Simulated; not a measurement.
# FH6N3Ti: single points with varied inputs

How do the results and run time of FH6N3Ti respond when the settings are drawn wide?

Program: an electronic-structure code, Gaussian basis. Level of theory: the settings change from run to run. These are calculated values, not measurements.

### Step 1. The molecule

An earlier PBE0-D4 in a triple-zeta def2 set relaxation fixed the geometry.

SMILES `[NH2][Ti]([NH2])([NH2])[F]`, 11 atoms, charge 0, spin multiplicity 1.

Atoms are counted from 1 here; the program's logs count them from 0.

Bond lengths: N1–Ti2 1.880 Å, N1–H6 1.011 Å, N1–H7 1.009 Å, Ti2–N3 1.880 Å, Ti2–N4 1.880 Å, Ti2–F5 1.782 Å, N3–H8 1.011 Å, N3–H9 1.009 Å, N4–H10 1.011 Å, N4–H11 1.009 Å. Angles: Ti2–N1–H6 123.6°, Ti2–N1–H7 125.3°, H6–N1–H7 110.4°, N1–Ti2–N3 107.1°, N1–Ti2–N4 107.1°, N1–Ti2–F5 111.8°, N3–Ti2–N4 107.1°, N3–Ti2–F5 111.8°, N4–Ti2–F5 111.8°, Ti2–N3–H8 123.6°, Ti2–N3–H9 125.3°, H8–N3–H9 110.4°, Ti2–N4–H10 123.6°, Ti2–N4–H11 125.3°, H10–N4–H11 110.4°.

### Step 2. rPW86-PBE/cc-pVTZ

This run has atoms shaken by 0.03 Å, D4 dispersion.

The input, in.yaml:

```yaml
crystal:
  periodic: [false, false, false]
  atoms:
    - {symbol: N, position_ang: [-1.558541, 0.754845, 0.187817]}
    - {symbol: Ti, position_ang: [0.281942, 0.351504, 0.225500]}
    - {symbol: N, position_ang: [0.524017, -1.170015, 1.283594]}
    - {symbol: N, position_ang: [0.769030, -0.139295, -1.546964]}
    - {symbol: F, position_ang: [1.284842, 1.769136, 0.618288]}
    - {symbol: H, position_ang: [-1.995932, 1.300948, 0.855568]}
    - {symbol: H, position_ang: [-2.193510, 0.571276, -0.626903]}
    - {symbol: H, position_ang: [1.408562, -1.358269, 1.628632]}
    - {symbol: H, position_ang: [-0.204360, -1.641587, 1.673649]}
    - {symbol: H, position_ang: [0.945399, 0.531691, -2.320326]}
    - {symbol: H, position_ang: [0.895350, -1.066721, -1.880945]}
basis:
  gaussian: {orbitals: cc-pVTZ}
hamiltonian: {xc: {name: rPW86-PBE}, dispersion: d4}
```

Launch:

```console
dft run in.yaml --threads 4 --pin off --events-out ev --progress --plain --max-ram 10444MiB
```

What it wrote:

```text
Functional definition: rPW86-PBE
  name "rPW86-PBE"
  cite "Murray, Lee & Langreth, J. Chem. Theory Comput. 5, 2754 (2009) doi:10.1021/ct900365q"
  cite "Perdew, Burke & Ernzerhof, Phys. Rev. Lett. 77, 3865 (1996) doi:10.1103/PhysRevLett.77.3865"
  parent pbe
  exchange = rpw86_x
  correlation = pbe_c
1538 factors; their error is unknown
mean field evaluation 1: about -30404.1143 eV, gradient 1.4e2 eV
mean field evaluation 2: about -29942.9206 eV, gradient 5.3e2 eV
mean field evaluation 4: about -30411.4009 eV, gradient 1.3e2 eV
mean field evaluation 8: about -30437.2941 eV, gradient 1.0e0 eV
mean field evaluation 16: about -30437.2706 eV, gradient 5.9e-3 eV
mean field -30437.27058948 eV, -1118.5490630403 hartree, gradient 5.8e-5 eV, S^2 0.000000; 0 other end points of the search recorded, 0 dependent functions left out
reference -30437.27076862 eV, -1118.5490696237 hartree; 29, 29 occupied and 243, 243 virtual orbitals, 1538 factors
Total energy: -30437.52997142 eV, -1118.5585951508 hartree
```

Run time: 7.5 s. Hardware: 4 threads of Arm Neoverse V1, shared host; peak memory 0.49 GiB.

### Step 3. B2PLYP/def2-SVP

Options: relativity set to scalar, high accuracy.

The input, in.yaml:

```yaml
crystal:
  periodic: [false, false, false]
  atoms:
    - {symbol: N, position_ang: [-1.571693, 0.753854, 0.161176]}
    - {symbol: Ti, position_ang: [0.271872, 0.383492, 0.152546]}
    - {symbol: N, position_ang: [0.539024, -1.114939, 1.256746]}
    - {symbol: N, position_ang: [0.722423, -0.134068, -1.598213]}
    - {symbol: F, position_ang: [1.229950, 1.784009, 0.695439]}
    - {symbol: H, position_ang: [-2.029258, 1.300905, 0.878259]}
    - {symbol: H, position_ang: [-2.206686, 0.573396, -0.601898]}
    - {symbol: H, position_ang: [1.436531, -1.368929, 1.647668]}
    - {symbol: H, position_ang: [-0.192672, -1.680566, 1.660162]}
    - {symbol: H, position_ang: [0.930600, 0.521503, -2.339647]}
    - {symbol: H, position_ang: [0.935410, -1.075658, -1.891635]}
basis:
  gaussian: {orbitals: def2-SVP}
hamiltonian: {xc: {name: B2PLYP}, pseudopotentials: {relativity: scalar}}
accuracy: high
```

Launched as before.

What it wrote:

```text
Functional definition: B2PLYP
  name "B2PLYP"
  cite "Grimme, J. Chem. Phys. 124, 034108 (2006) doi:10.1063/1.2148954"
  cite "Becke, Phys. Rev. A 38, 3098 (1988) doi:10.1103/PhysRevA.38.3098"
  cite "Lee, Yang & Parr, Phys. Rev. B 37, 785 (1988) doi:10.1103/PhysRevB.37.785"
  parameter a = 0.53
  parameter c = 0.27
  exchange = (1 - a)*b88_x + a*exact_x
  correlation = (1 - c)*lyp_c + c*(mp2_os + mp2_ss)
2829 factors; integrals over basis functions are off by at most 9.3e-9 eV
mean field evaluation 1: about -30462.4751 eV, gradient 8.9e1 eV
mean field evaluation 2: about -30462.8310 eV, gradient 8.9e1 eV
mean field evaluation 4: about -30476.3566 eV, gradient 3.8e1 eV
mean field evaluation 8: about -30479.2186 eV, gradient 8.2e-1 eV
mean field evaluation 16: about -30479.2213 eV, gradient 1.3e-3 eV
mean field evaluation 32: about -30420.9454 eV, gradient 9.1e1 eV
mean field -30479.22129607 eV, -1120.0907230724 hartree, gradient 7.5e-8 eV, S^2 0.000000; 0 other end points of the search recorded, 0 dependent functions left out
9 core orbitals not correlated: weight in the atoms' cores, before any rotation towards them, 1.000 or more for the frozen orbitals, at most 0.000 for the correlated occupied ones
reference -30479.22133165 eV, -1120.0907243798 hartree; 20, 20 occupied and 88, 88 virtual orbitals, 2829 factors
second order -35.15414276 eV of doubles, -0.00000000 eV of singles
Total energy: -30488.71295019 eV, -1120.4395349276 hartree
Relativity: scalar
```

Wall time 8.5 s (4 threads of Arm Neoverse V1, shared host); peak memory 0.63 GiB.

### Step 4. SVWN5/def2-TZVP

Options: high accuracy, the search for lower states set to light.

Changes to in.yaml since step 3:

```diff
@@ -15,4 +15,6 @@
 basis:
-  gaussian: {orbitals: def2-SVP}
-hamiltonian: {xc: {name: B2PLYP}, pseudopotentials: {relativity: scalar}}
+  gaussian: {orbitals: def2-TZVP}
+hamiltonian: {xc: {name: SVWN5}}
 accuracy: high
+scf: {lower_state_search: light}
+output: {forces: true}
```

Launched as before.

What it wrote:

```text
Functional definition: SVWN5
  name "SVWN5"
  cite "Dirac, Proc. Camb. Phil. Soc. 26, 376 (1930) doi:10.1017/S0305004100016108"
  cite "Slater, Phys. Rev. 81, 385 (1951) doi:10.1103/PhysRev.81.385"
  cite "Vosko, Wilk & Nusair, Can. J. Phys. 58, 1200 (1980) doi:10.1139/p80-159"
  exchange = slater_x
  correlation = vwn5_c
3777 factors; integrals over basis functions are off by at most 2.4e-8 eV
mean field evaluation 1: about -30268.7304 eV, gradient 1.3e2 eV
mean field evaluation 2: about -29863.6663 eV, gradient 5.0e2 eV
mean field evaluation 4: about -30280.2329 eV, gradient 1.1e2 eV
mean field evaluation 8: about -30299.1466 eV, gradient 5.6e-1 eV
mean field evaluation 16: about -30299.1437 eV, gradient 8.3e-4 eV
mean field -30299.14373891 eV, -1113.4729949077 hartree, gradient 8.8e-8 eV, S^2 0.000000; 0 other end points of the search recorded, 0 dependent functions left out
the calculation of the forces begins
reference -30299.14374428 eV, -1113.4729951052 hartree; 29, 29 occupied and 176, 176 virtual orbitals, 3777 factors
Total energy: -30299.14374428 eV, -1113.4729951052 hartree
Atom 0 at    -1.571693     0.753854     0.161176 Å, force     0.636076    -0.240771     0.006904 eV/Å
Atom 1 at     0.271872     0.383492     0.152546 Å, force     0.107306     0.157929     0.060699 eV/Å
Atom 2 at     0.539024    -1.114939     1.256746 Å, force    -0.124761     0.467482    -0.477520 eV/Å
Atom 3 at     0.722423    -0.134068    -1.598213 Å, force    -0.260982     0.138262     0.612882 eV/Å
Atom 4 at     1.229950     1.784009     0.695439 Å, force    -0.150042    -0.219304    -0.085133 eV/Å
Atom 5 at    -2.029258     1.300905     0.878259 Å, force    -0.179858     0.270607     0.376971 eV/Å
Atom 6 at    -2.206686     0.573396    -0.601898 Å, force    -0.282703    -0.108518    -0.400908 eV/Å
Atom 7 at     1.436531    -1.368929     1.647668 Å, force     0.461389    -0.086190     0.165266 eV/Å
Atom 8 at    -0.192672    -1.680566     1.660162 Å, force    -0.392968    -0.257461     0.178308 eV/Å
Atom 9 at     0.930600     0.521503    -2.339647 Å, force     0.090528     0.359847    -0.331562 eV/Å
Atom 10 at     0.935410    -1.075658    -1.891635 Å, force     0.096013    -0.481884    -0.105906 eV/Å
Dipole moment:    -0.252696    -0.369306    -0.143115 e Å
```

Run time: 10 s. Hardware: 4 threads of Arm Neoverse V1, shared host; peak memory 1 GiB.

Largest force 0.680 eV/Å, dipole 2.26 D.

### Step 5. rPW86-PBE/pcseg-2

This run has rVV10 dispersion.

Changes to in.yaml since step 4:

```diff
@@ -15,6 +15,4 @@
 basis:
-  gaussian: {orbitals: def2-TZVP}
-hamiltonian: {xc: {name: SVWN5}}
-accuracy: high
-scf: {lower_state_search: light}
+  gaussian: {orbitals: pcseg-2}
+hamiltonian: {xc: {name: rPW86-PBE}, dispersion: rvv10}
 output: {forces: true}
```

Same command.

What it wrote:

```text
Functional definition: rPW86-PBE+rVV10
  name "rPW86-PBE+rVV10"
  cite "Murray, Lee & Langreth, J. Chem. Theory Comput. 5, 2754 (2009) doi:10.1021/ct900365q"
  cite "Perdew, Burke & Ernzerhof, Phys. Rev. Lett. 77, 3865 (1996) doi:10.1103/PhysRevLett.77.3865"
  cite "Vydrov & Van Voorhis, J. Chem. Phys. 133, 244103 (2010) doi:10.1063/1.3521275"
  cite "Sabatini, Gorni & de Gironcoli, Phys. Rev. B 87, 041108(R) (2013) doi:10.1103/PhysRevB.87.041108"
  parent "pbe"
  exchange = rpw86_x
  correlation = pbe_c + rvv10(6.3, 0.0093)
1360 factors; their error is unknown
mean field evaluation 1: about -30396.8470 eV, gradient 1.4e2 eV
mean field evaluation 2: about -29924.8618 eV, gradient 5.0e2 eV
mean field evaluation 4: about -30409.7062 eV, gradient 1.2e2 eV
mean field evaluation 8: about -30432.2231 eV, gradient 1.0e0 eV
mean field evaluation 16: about -30432.1621 eV, gradient 1.8e-3 eV
mean field -30432.16210187 eV, -1118.3613295832 hartree, gradient 2.3e-5 eV, S^2 0.000000; 0 other end points of the search recorded, 0 dependent functions left out
the calculation of the forces begins
reference -30432.16222507 eV, -1118.3613341108 hartree; 29, 29 occupied and 231, 231 virtual orbitals, 1360 factors
Total energy: -30432.16222507 eV, -1118.3613341108 hartree
Atom 0 at    -1.571693     0.753854     0.161176 Å, force    -0.388306     0.023025    -0.005053 eV/Å
Atom 1 at     0.271872     0.383492     0.152546 Å, force     0.033436     0.050514     0.018835 eV/Å
Atom 2 at     0.539024    -1.114939     1.256746 Å, force     0.029811    -0.338667     0.190155 eV/Å
Atom 3 at     0.722423    -0.134068    -1.598213 Å, force     0.048878    -0.138382    -0.360166 eV/Å
Atom 4 at     1.229950     1.784009     0.695439 Å, force     0.442658     0.646958     0.250768 eV/Å
Atom 5 at    -2.029258     1.300905     0.878259 Å, force    -0.157424     0.155257     0.192500 eV/Å
Atom 6 at    -2.206686     0.573396    -0.601898 Å, force    -0.214206    -0.031589    -0.194012 eV/Å
Atom 7 at     1.436531    -1.368929     1.647668 Å, force     0.246235    -0.095601     0.127052 eV/Å
Atom 8 at    -0.192672    -1.680566     1.660162 Å, force    -0.177342    -0.185213     0.137149 eV/Å
Atom 9 at     0.930600     0.521503    -2.339647 Å, force     0.066019     0.166729    -0.231837 eV/Å
Atom 10 at     0.935410    -1.075658    -1.891635 Å, force     0.070241    -0.253030    -0.125392 eV/Å
Dipole moment:    -0.231710    -0.338624    -0.131228 e Å
```

Run time: 10 s. Hardware: 4 threads of Arm Neoverse V1, shared host; peak memory 0.43 GiB.

Largest force 0.823 eV/Å, dipole 2.07 D.

(Continued in part 2 of 2.)
